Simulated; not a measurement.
# ZrN: stress in a strained cell

Aim: deform ZrN (zz strain of +3 %) and compute stress, forces and field gradients with LAPW, PAW and all-electron datasets made for the crystal.

Computed with an electronic-structure code (DFT PBE, scalar-relativistic, unless a step's input says otherwise).

## Step 1: The starting structure

It takes space group Fm-3m (No. 225, cubic). The conventional cell has a = 4.568 Å, b = 4.568 Å, c = 4.568 Å, α = 90.00°, β = 90.00°, γ = 90.00°. Zr (site symmetry m-3m) has 6 N at 2.28 Å as nearest neighbours. N (site symmetry m-3m) has 6 Zr at 2.28 Å as nearest neighbours.

Structure file:

```
Zr N
1.0
     0.00000    2.28423    2.28423
     2.28423    0.00000    2.28423
     2.28423    2.28423    0.00000
Zr N
1 1
Direct
  0.00000 0.00000 0.00000
  0.50000 0.50000 0.50000
```

Atoms are numbered in the order of the input: Zr1, N2.

## Step 2: The deformed structure

Space group Fm-3m before, I4/mmm after.

## Step 3: LAPW, all electrons

Input file input.yaml:

```yaml
crystal:
  lattice:
    - [0.0, 2.28423, 2.3527569]
    - [2.28423, 0.0, 2.3527569]
    - [2.28423, 2.28423, 0.0]
  atoms:
    - { symbol: Zr, position: [0.0, 0.0, 0.0] }
    - { symbol: "N", position: [0.5, 0.5, 0.5] }
kpoints:
  mp_grid: { grid: [9, 9, 9] }
  band_path:
    path:
      - [0.0, 0.0, 0.0]
      - [0.0, 0.5, 0.5]
      - [0.25, 0.75, 0.5]
      - [0.0, 0.5, 0.0]
      - [0.0, 0.0, 0.0]
      - [0.5, 0.5, 0.0]
      - [0.3678244886, 0.6321755114, 0.0]
      - [-0.3678244886, 0.3678244886, 0.0]
      - [0.0, 0.0, 0.0]
    npoints: 5
scf:
  occupations: { method: fermi_dirac, width: 0.01 }
hamiltonian:
  xc: pbe
  pseudopotentials: { kind: all_electron, lapw: { basis_error: 0.00025 } }
output:
  forces: true
  stress: true
  eigenvalues: true
```

Run with:

```
> dft run input.yaml --threads 1 --pin off --max-ram 3072MiB --backend cpu --events-out ev --progress --plain --runs-dir out
```

What it wrote (excerpt; [...] marks lines left out):

```text
LAPW: plane waves up to 9.294 Å⁻¹, error target 2.5e-4 eV per atom; small_component_spin mean_spin; N in spheres of 1.057 Å, 7 of its electrons in bands, Dirac shells []; Zr in spheres of 1.227 Å, 30 of its electrons in bands, Dirac shells []
[...]
Pseudopotentials: kind: all_electron
Pseudopotential: Zr, LAPW, valence charge 30, Koelling and Harmon's equation, gaussian nucleus
Pseudopotential: N, LAPW, valence charge 7, Koelling and Harmon's equation, gaussian nucleus
Functional definition: PBE
[...]
Crystal: 2 atoms, lattice volume = 24.552 Å³
Basis set: ecut = 329.08456960848986 eV, 331 PW (Γ), exchange–correlation at level 2
Bands: 23, of which v1, the nominal top of the filled ones, is band 19 counted from 1 (18 counted from 0)
Symmetry: 16 space group operations
Space group: I4/mmm (ITA 139), of the structure as read, at distance tolerance 2.9e-5 Å
k-points: 75 of 729
[...]
SCF iter   1: F=—  HF=-99422.715976 eV  |F-HF|=—  |Δ(HF+E_count)|=         —  Δρ=1.16e-1  dr2=4.43e0  ethr=1.20e-2  ⟨swp⟩=2.0  Hψ=11540  notcnv=0
[...]
the basis was enlarged: its passes take 301.1 KiB over the memory plan, 1 of 1 planned eigensolver slots
[...]
SCF iter   9: F=-99420.705112 eV  HF=-99420.705112 eV  |F-HF|=1.82e-8  |Δ(HF+E_count)|=   5.83e-8  Δρ=1.66e-5  dr2=8.06e-8  ethr=3.81e-9  ⟨swp⟩=2.0  Hψ=5182  notcnv=0
[...]
NSCF: frozen V_eff on 41 k-points
SCF converged after 9 iterations
Free energy (F): -99420.705112 eV
[...]
E sigma→0 (E₀):  -99420.704894 eV
Entropy (-TS):   -0.000436 eV (-0.218 meV/atom)
Fermi energy:    19.068491 eV
[...]
--- Forces (eV/Å), atoms counted from 1 ---
  atom   1  Zr    -0.00000000     0.00000000    -0.00000000
  atom   2  N      0.00000000    -0.00000000    -0.00000000
[...]
--- Stress (GPa, compression-positive) ---
        0.998667       0.000000      -0.000000
        0.000000       0.998667      -0.000000
       -0.000000      -0.000000      -9.575715
  P = ⅓ Tr σ = -2.5261 GPa (-25.261 kbar)
--- Band table (eV; the first three rows and the last of 75) ---
  k-point 0: bands = ["-380.4055", "-358.3514", "-293.2945", "-293.2823", "-293.2823", "-150.4538", "-150.4477", "-150.4477", "-150.4418", "-150.4388", "-30.5803", "-8.2413", "-8.2130", "-8.2130", "2.8502", "16.3331", "16.4627", "16.4627", "18.4688", "18.7624", "18.7624", "20.2567", "20.7756"]
[...]
```

Wall time 19 s (1 thread of Arm Neoverse V1, shared host); peak memory 0.39 GiB.

In short: pressure -2.53 GPa; no gap.

## Step 4: Frozen-core PAW

Input file input.yaml:

```yaml
crystal:
  lattice:
    - [0.0, 2.28423, 2.3527569]
    - [2.28423, 0.0, 2.3527569]
    - [2.28423, 2.28423, 0.0]
  atoms:
    - { symbol: Zr, position: [0.0, 0.0, 0.0] }
    - { symbol: "N", position: [0.5, 0.5, 0.5] }
kpoints:
  mp_grid: { grid: [9, 9, 9] }
scf:
  occupations: { method: fermi_dirac, width: 0.01 }
hamiltonian:
  xc: pbe
  pseudopotentials: { kind: paw }
output:
  forces: true
  stress: true
  eigenvalues: true
  efg: { contact_densities: true }
```

Run with:

```
> dft run input.yaml --threads 1 --pin off --max-ram 3072MiB --backend cpu --events-out ev --progress --plain --runs-dir out
```

What it wrote (excerpt; [...] marks lines left out):

```text
Zr: output.efg is read without spin–orbit coupling, which moves field gradients at and beside such atoms by some per cent and up to a factor of two; PAW files take it under magnetization.noncollinear and magnetization.spin_orbit
[...]
Pseudopotentials: kind: paw
Pseudopotential: Zr, paw, valence charge 12, recommended cutoff 420 eV (normal)
Pseudopotential: N, paw, valence charge 5, recommended cutoff 420 eV (normal)
Functional definition: PBE
[...]
Crystal: 2 atoms, lattice volume = 24.552 Å³
Basis set: ecut = 420 eV, 491 PW (Γ), exchange–correlation on 48×48×48 points (8 copies of the dense FFT grid, shifted against one another)
Bands: 13, of which v1, the nominal top of the filled ones, is band 9 counted from 1 (8 counted from 0)
Symmetry: 16 space group operations
Space group: I4/mmm (ITA 139), of the structure as read, at distance tolerance 2.9e-5 Å
k-points: 75 of 729
[...]
Fermi energy:    17.350088 eV
[...]
--- Forces (eV/Å), atoms counted from 1 ---
  atom   1  Zr     0.00000000     0.00000000     0.00000000
  atom   2  N      0.00000000    -0.00000000    -0.00000000
[...]
--- Stress (GPa, compression-positive) ---
        0.950567       0.000000      -0.000000
        0.000000       0.950567      -0.000000
       -0.000000      -0.000000      -9.629454
  P = ⅓ Tr σ = -2.5761 GPa (-25.761 kbar)
--- PAW observables at the nuclei: V_zz in 10²¹ V/m², potentials from the cell's mean, atoms counted from 1 ---
  atom   1  Zr V_zz =    +5.104869   η = 0.0000   by run symmetry: allowed
            electrostatic potential = -5930.841802 V   contact ρ = 490514.828834 e/Å³
  atom   2  N  V_zz =    +0.990350   η = 0.0000   by run symmetry: allowed
            electrostatic potential = -523.442359 V   contact ρ = 1414.975729 e/Å³
--- Band table (eV; the first three rows and the last of 75) ---
  k-point 0: bands = ["-32.3008", "-9.9611", "-9.9326", "-9.9326", "1.1288", "14.6141", "14.7432", "14.7432", "16.7511", "17.0445", "17.0445", "18.5392", "19.0594"]
[...]
```

Wall time 3.2 s (1 thread of Arm Neoverse V1, shared host); peak memory 0.34 GiB.

In short: pressure -2.58 GPa; no gap; Vzz Zr1 5.10 (η = 0.00), N2 0.99 (η = 0.00) (10²¹ V/m²).

## Step 5: Datasets made for this crystal

input.yaml, as its differences from that of step 4:

```diff
@@ -14,3 +14,3 @@
   xc: pbe
-  pseudopotentials: { kind: paw }
+  pseudopotentials: { kind: all_electron, datasets: crystal }
 output:
```

Run with:

```
> dft run input.yaml --threads 1 --pin off --max-ram 3072MiB --backend cpu --events-out ev --progress --plain --runs-dir out
```

What it wrote (excerpt; [...] marks lines left out):

```text
[...]
band count auto-derived: 15 (N_el = 17.0; filled up to band 9; 13 by the electrons, moments and atoms)
Zr: output.efg is read without spin–orbit coupling, which moves field gradients at and beside such atoms by some per cent and up to a factor of two; PAW files take it under magnetization.noncollinear and magnetization.spin_orbit
[...]
Pseudopotentials: kind: all_electron
Pseudopotential: Zr, paw, valence charge 12, recommended cutoff 320 eV (normal), Koelling and Harmon's equation, gaussian nucleus
Pseudopotential: N, paw, valence charge 5, recommended cutoff 320 eV (normal), Koelling and Harmon's equation, gaussian nucleus
Functional definition: PBE
[...]
Crystal: 2 atoms, lattice volume = 24.552 Å³
Basis set: ecut = 320 eV, 331 PW (Γ), exchange–correlation on 40×40×40 points (8 copies of the dense FFT grid, shifted against one another)
[...]
--- Forces (eV/Å), atoms counted from 1 ---
  atom   1  Zr     0.00000000     0.00000000     0.00000000
  atom   2  N      0.00000000    -0.00000000    -0.00000000
[...]
--- Stress (GPa, compression-positive) ---
        0.998003       0.000000      -0.000000
        0.000000       0.998003      -0.000000
       -0.000000      -0.000000      -9.573329
  P = ⅓ Tr σ = -2.5258 GPa (-25.258 kbar)
--- PAW observables at the nuclei: V_zz in 10²¹ V/m², potentials from the cell's mean, atoms counted from 1 ---
  atom   1  Zr V_zz =    +5.096822   η = 0.0000   by run symmetry: allowed
            electrostatic potential = -5930.820749 V   contact ρ = 490581.688265 e/Å³
  atom   2  N  V_zz =    +0.984053   η = 0.0000   by run symmetry: allowed
            electrostatic potential = -523.498476 V   contact ρ = 1415.236953 e/Å³
--- Band table (eV; the first three rows and the last of 75) ---
  k-point 0: bands = ["-30.5804", "-8.2413", "-8.2131", "-8.2131", "2.8501", "16.3330", "16.4625", "16.4625", "18.4687", "18.7624", "18.7624", "20.2566", "20.7755"]
[...]
```

Wall time 7.3 s (1 thread of Arm Neoverse V1, shared host); peak memory 0.41 GiB.

This run gives: pressure -2.53 GPa; no gap; Vzz Zr1 5.10 (η = 0.00), N2 0.98 (η = 0.00) (10²¹ V/m²).

## Step 6: Stress and forces compared

Stress (GPa, compression positive):

```csv
method,xx,yy,zz,yz,xz,xy
LAPW,1.00,1.00,-9.58,0.00,0.00,0.00
PAW,0.95,0.95,-9.63,0.00,0.00,0.00
crystal datasets,1.00,1.00,-9.57,0.00,0.00,0.00
```

| method | pressure (GPa) | Vzz Zr1 (10²¹ V/m²) | Vzz N2 (10²¹ V/m²) | SCF cycles, all passes |
| --- | --- | --- | --- | --- |
| LAPW | -2.53 | – | – | 9 |
| PAW | -2.58 | 5.10 | 0.99 | 6 |
| crystal datasets | -2.53 | 5.10 | 0.98 | 8 |

## Step 7: Summary of results

| quantity | value |
| --- | --- |
| pressure | LAPW -2.53, PAW -2.58, crystal datasets -2.53 GPa |
| largest shear or deviatoric stress (LAPW) | 7.05 GPa |

The largest part of the stress beyond the pressure is 7.05 GPa in size, in the zz component; the atoms are carried along and not relaxed. No run of the undeformed cell stands beside it, so the pressure holds what the given cell had before the change. PAW: stress within 0.05 GPa of LAPW. Crystal datasets: stress within 0.01 GPa of LAPW. 
